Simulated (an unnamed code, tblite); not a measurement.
**The cluster Te₄Pb₂: spin-state energies by level**

Aim: set other spin states of the cluster Te₄Pb₂ against its singlet, on many levels of theory.

Method: as each input shows; program: unnamed code, Gaussian basis.

Levels to be run: triplet, at the geometry of the singlet (GFN1-xTB, GFN2-xTB, PBE0-D4/def2-SVP, PBE-D4/def2-SVP, r2SCAN-D4/def2-SVP); the singlet's energies come from earlier runs.

4 further runs of the same task are left out: 3 that didn't finish, 1 set aside as unsound or not needed.

### 1 The structure

The singlet was relaxed beforehand with PBE-D4/def2-SVP. At that level it is the lowest of the isomers that a small search found.

6 atoms, charge 0, spin multiplicity 1.

Bond lengths: Pb1–Te3 3.164 Å, Pb1–Te4 2.911 Å, Pb1–Te6 3.029 Å, Pb2–Te3 3.029 Å, Pb2–Te5 2.911 Å, Pb2–Te6 3.164 Å, Te3–Te5 2.771 Å, Te4–Te6 2.771 Å. Angles: Te3–Pb1–Te4 93.8°, Te3–Pb1–Te6 90.0°, Te4–Pb1–Te6 55.6°, Te3–Pb2–Te5 55.6°, Te3–Pb2–Te6 90.0°, Te5–Pb2–Te6 93.8°, Pb1–Te3–Pb2 89.2°, Pb1–Te3–Te5 101.7°, Pb2–Te3–Te5 60.1°, Pb1–Te4–Te6 64.4°, Pb2–Te5–Te3 64.4°, Pb1–Te6–Pb2 89.2°, Pb1–Te6–Te4 60.0°, Pb2–Te6–Te4 101.7°.

Pb, Te take a core potential in the def2 sets. No spin-orbit coupling is included.

### 2 Triplet at the fixed geometry, GFN1-xTB

Tight binding, by tblite at 300 K electronic temperature and without a spin-polarisation term:

```python
tblite.interface.Calculator('GFN1-xTB', numbers, positions, charge=0, uhf=2).singlepoint()
```

Energy -503.2698 eV.

### 3 Triplet at the fixed geometry, GFN2-xTB

Tight binding, by tblite at 300 K electronic temperature and without a spin-polarisation term:

```python
tblite.interface.Calculator('GFN2-xTB', numbers, positions, charge=0, uhf=2).singlepoint()
```

Energy -465.6506 eV.

### 4 Triplet at the fixed geometry, PBE0-D4/def2-SVP

Input file in.yaml:

```yaml
crystal:
  periodic: [false, false, false]
  atoms:
    - {symbol: Pb, position_ang: [0.737522, 2.218862, 0.327905]}
    - {symbol: Pb, position_ang: [-1.961426, -0.966195, -0.891710]}
    - {symbol: Te, position_ang: [0.409133, 0.372619, -2.220034]}
    - {symbol: Te, position_ang: [1.418050, 0.002162, 2.087996]}
    - {symbol: Te, position_ang: [0.686015, -2.155507, -1.118764]}
    - {symbol: Te, position_ang: [-1.289284, 0.528059, 1.814617]}
basis:
  gaussian: {orbitals: def2-SVP}
magnetization: {spin_polarized: true, initial_magnetization: 2}
hamiltonian: {xc: pbe0, dispersion: d4}
scf: {omitted_lower_state_checks: [starts]}
output: {orbitals: {seedname: orbitals}}
```

On the command line:

```bash
$ dft run in.yaml --threads 4 --pin off --events-out ev --progress --plain --max-ram 4787MiB
```

Output:

```text
Functional definition: PBE0
  name "PBE0"
  cite "Adamo & Barone, J. Chem. Phys. 110, 6158 (1999) doi:10.1063/1.478522"
  cite "Perdew, Burke & Ernzerhof, Phys. Rev. Lett. 77, 3865 (1996) doi:10.1103/PhysRevLett.77.3865"
  parent pbe
  parameter a = 0.25
  parameter kappa = 0.804
  parameter beta = 0.06672455060314922
  exchange = (1 - a)*pbe_x(kappa = kappa, mu = beta*pi^2/3) + a*exact_x
  correlation = pbe_c(beta = beta)
these checks for a lower state are left out or cut short: starts
2026 factors; integrals over basis functions are off by at most 1.6e-4 eV
mean field evaluation 1: about -39674.1604 eV, gradient 1.1e1 eV
mean field evaluation 2: about -39670.0274 eV, gradient 2.5e1 eV
mean field evaluation 4: about -39675.2046 eV, gradient 4.5e0 eV
mean field evaluation 8: about -39675.5195 eV, gradient 4.6e-1 eV
mean field evaluation 16: about -39675.6229 eV, gradient 5.3e-1 eV
mean field -39675.67212139 eV, -1458.0540573246 hartree, gradient 3.6e-5 eV, S^2 2.012601; 0 other end points of the search recorded, 0 dependent functions left out
reference -39675.67214966 eV, -1458.0540583634 hartree; 71, 69 occupied and 85, 87 virtual orbitals, 2026 factors
Total energy: -39676.27319964 eV, -1458.0761465430 hartree
Checks for a lower state left out: starts
```

Wall time 19 s (4 threads of Arm Neoverse V2, shared host); peak memory 1.2 GiB.

HOMO -3.84 eV, LUMO -4.08 eV (over both spins; with the spin held, an empty level of the minority spin lies below the top filled one); ⟨S²⟩ 2.013 (pure: 2.00).

### 5 Triplet at the fixed geometry, PBE-D4/def2-SVP

start.molden holds the orbitals of an earlier run on this state, given as this run's starting guess.

in.yaml: that of step 4 with these lines changed.

```diff
@@ -10,5 +10,5 @@
 basis:
-  gaussian: {orbitals: def2-SVP}
+  gaussian: {orbitals: def2-SVP, initial_orbitals: start.molden}
 magnetization: {spin_polarized: true, initial_magnetization: 2}
-hamiltonian: {xc: pbe0, dispersion: d4}
+hamiltonian: {xc: pbe, dispersion: d4}
 scf: {omitted_lower_state_checks: [starts]}
```

The command is unchanged.

Output:

```text
Functional definition: PBE
  name "PBE"
  cite "Perdew, Burke & Ernzerhof, Phys. Rev. Lett. 77, 3865 (1996) doi:10.1103/PhysRevLett.77.3865"
  parent pbe
  parameter kappa = 0.804
  parameter beta = 0.06672455060314922
  exchange = pbe_x(kappa = kappa, mu = beta*pi^2/3)
  correlation = pbe_c(beta = beta)
these checks for a lower state are left out or cut short: starts
1872 factors; their error is unknown
mean field evaluation 1: about -39675.5740 eV, gradient 4.9e0 eV
mean field evaluation 2: about -39675.7503 eV, gradient 3.3e-1 eV
mean field evaluation 4: about -39675.8166 eV, gradient 3.0e-1 eV
mean field evaluation 8: about -39675.8102 eV, gradient 8.4e-3 eV
mean field evaluation 16: about -39675.8102 eV, gradient 1.9e-4 eV
mean field -39675.81016518 eV, -1458.0591303403 hartree, gradient 7.7e-6 eV, S^2 2.003442; 0 other end points of the search recorded, 0 dependent functions left out
reference -39675.81020258 eV, -1458.0591317148 hartree; 71, 69 occupied and 85, 87 virtual orbitals, 1872 factors
Total energy: -39676.49022440 eV, -1458.0841220557 hartree
Checks for a lower state left out: starts
```

Run time: 20 s. Hardware: 4 threads of Arm Neoverse V2, shared host; peak memory 0.56 GiB.

From the report: HOMO -3.10 eV, LUMO -4.75 eV (over both spins; with the spin held, an empty level of the minority spin lies below the top filled one); ⟨S²⟩ 2.003 (pure: 2.00).

### 6 Triplet at the fixed geometry, r2SCAN-D4/def2-SVP

in.yaml: that of step 5 with these lines changed.

```diff
@@ -12,3 +12,3 @@
 magnetization: {spin_polarized: true, initial_magnetization: 2}
-hamiltonian: {xc: pbe, dispersion: d4}
+hamiltonian: {xc: r2scan, dispersion: d4}
 scf: {omitted_lower_state_checks: [starts]}
```

Same command.

Output, cut to the lines that bear on the results:

```text
Functional definition: r2SCAN
  name "r2SCAN"
  cite "Furness, Kaplan, Ning, Perdew & Sun, J. Phys. Chem. Lett. 11, 8208 (2020) doi:10.1021/acs.jpclett.0c02405"
  cite "Furness, Kaplan, Ning, Perdew & Sun, J. Phys. Chem. Lett. 11, 9248 (2020) doi:10.1021/acs.jpclett.0c03077"
  parent r2scan
[...]
1872 factors; their error is unknown
[...]
mean field -39690.93260736 eV, -1458.6148698402 hartree, gradient 2.1e-6 eV, S^2 2.013862; 0 other end points of the search recorded, 0 dependent functions left out
reference -39690.93262193 eV, -1458.6148703755 hartree; 71, 69 occupied and 85, 87 virtual orbitals, 1872 factors
Total energy: -39691.05881536 eV, -1458.6195078984 hartree
Checks for a lower state left out: starts
```

Run time: 27 s. Hardware: 4 threads of Arm Neoverse V2, shared host.

From the report: HOMO -3.26 eV, LUMO -4.66 eV (over both spins; with the spin held, an empty level of the minority spin lies below the top filled one); ⟨S²⟩ 2.014 (pure: 2.00).

### 7 Triplet less singlet, vertical

The singlet's energies are those of its earlier runs, whose logs aren't repeated here.

| level | triplet less singlet, vertical (kJ/mol) | time |
| --- | --- | --- |
| GFN1-xTB | +227.9 | - |
| GFN2-xTB | +258.9 | - |
| PBE-D4/def2-SVP | +162.9 | 23 s |
| PBE0-D4/def2-SVP | +174.8 | 25 s |

Times add the two runs. Tight binding without a spin term can't rank spin states.

### 8 Summary of results

| quantity | value |
| --- | --- |
| triplet less singlet, vertical, functionals in def2-SVP | +162.9 (PBE-D4) to +174.8 kJ/mol (PBE0-D4) |

What this shows: The checks for a lower triplet were left out, so another state of that spin may lie lower. These are electronic energies, without zero-point motion, entropy or surroundings. Spin-orbit coupling is left out too; for so heavy a metal it can shift spin gaps by tenths of an eV.
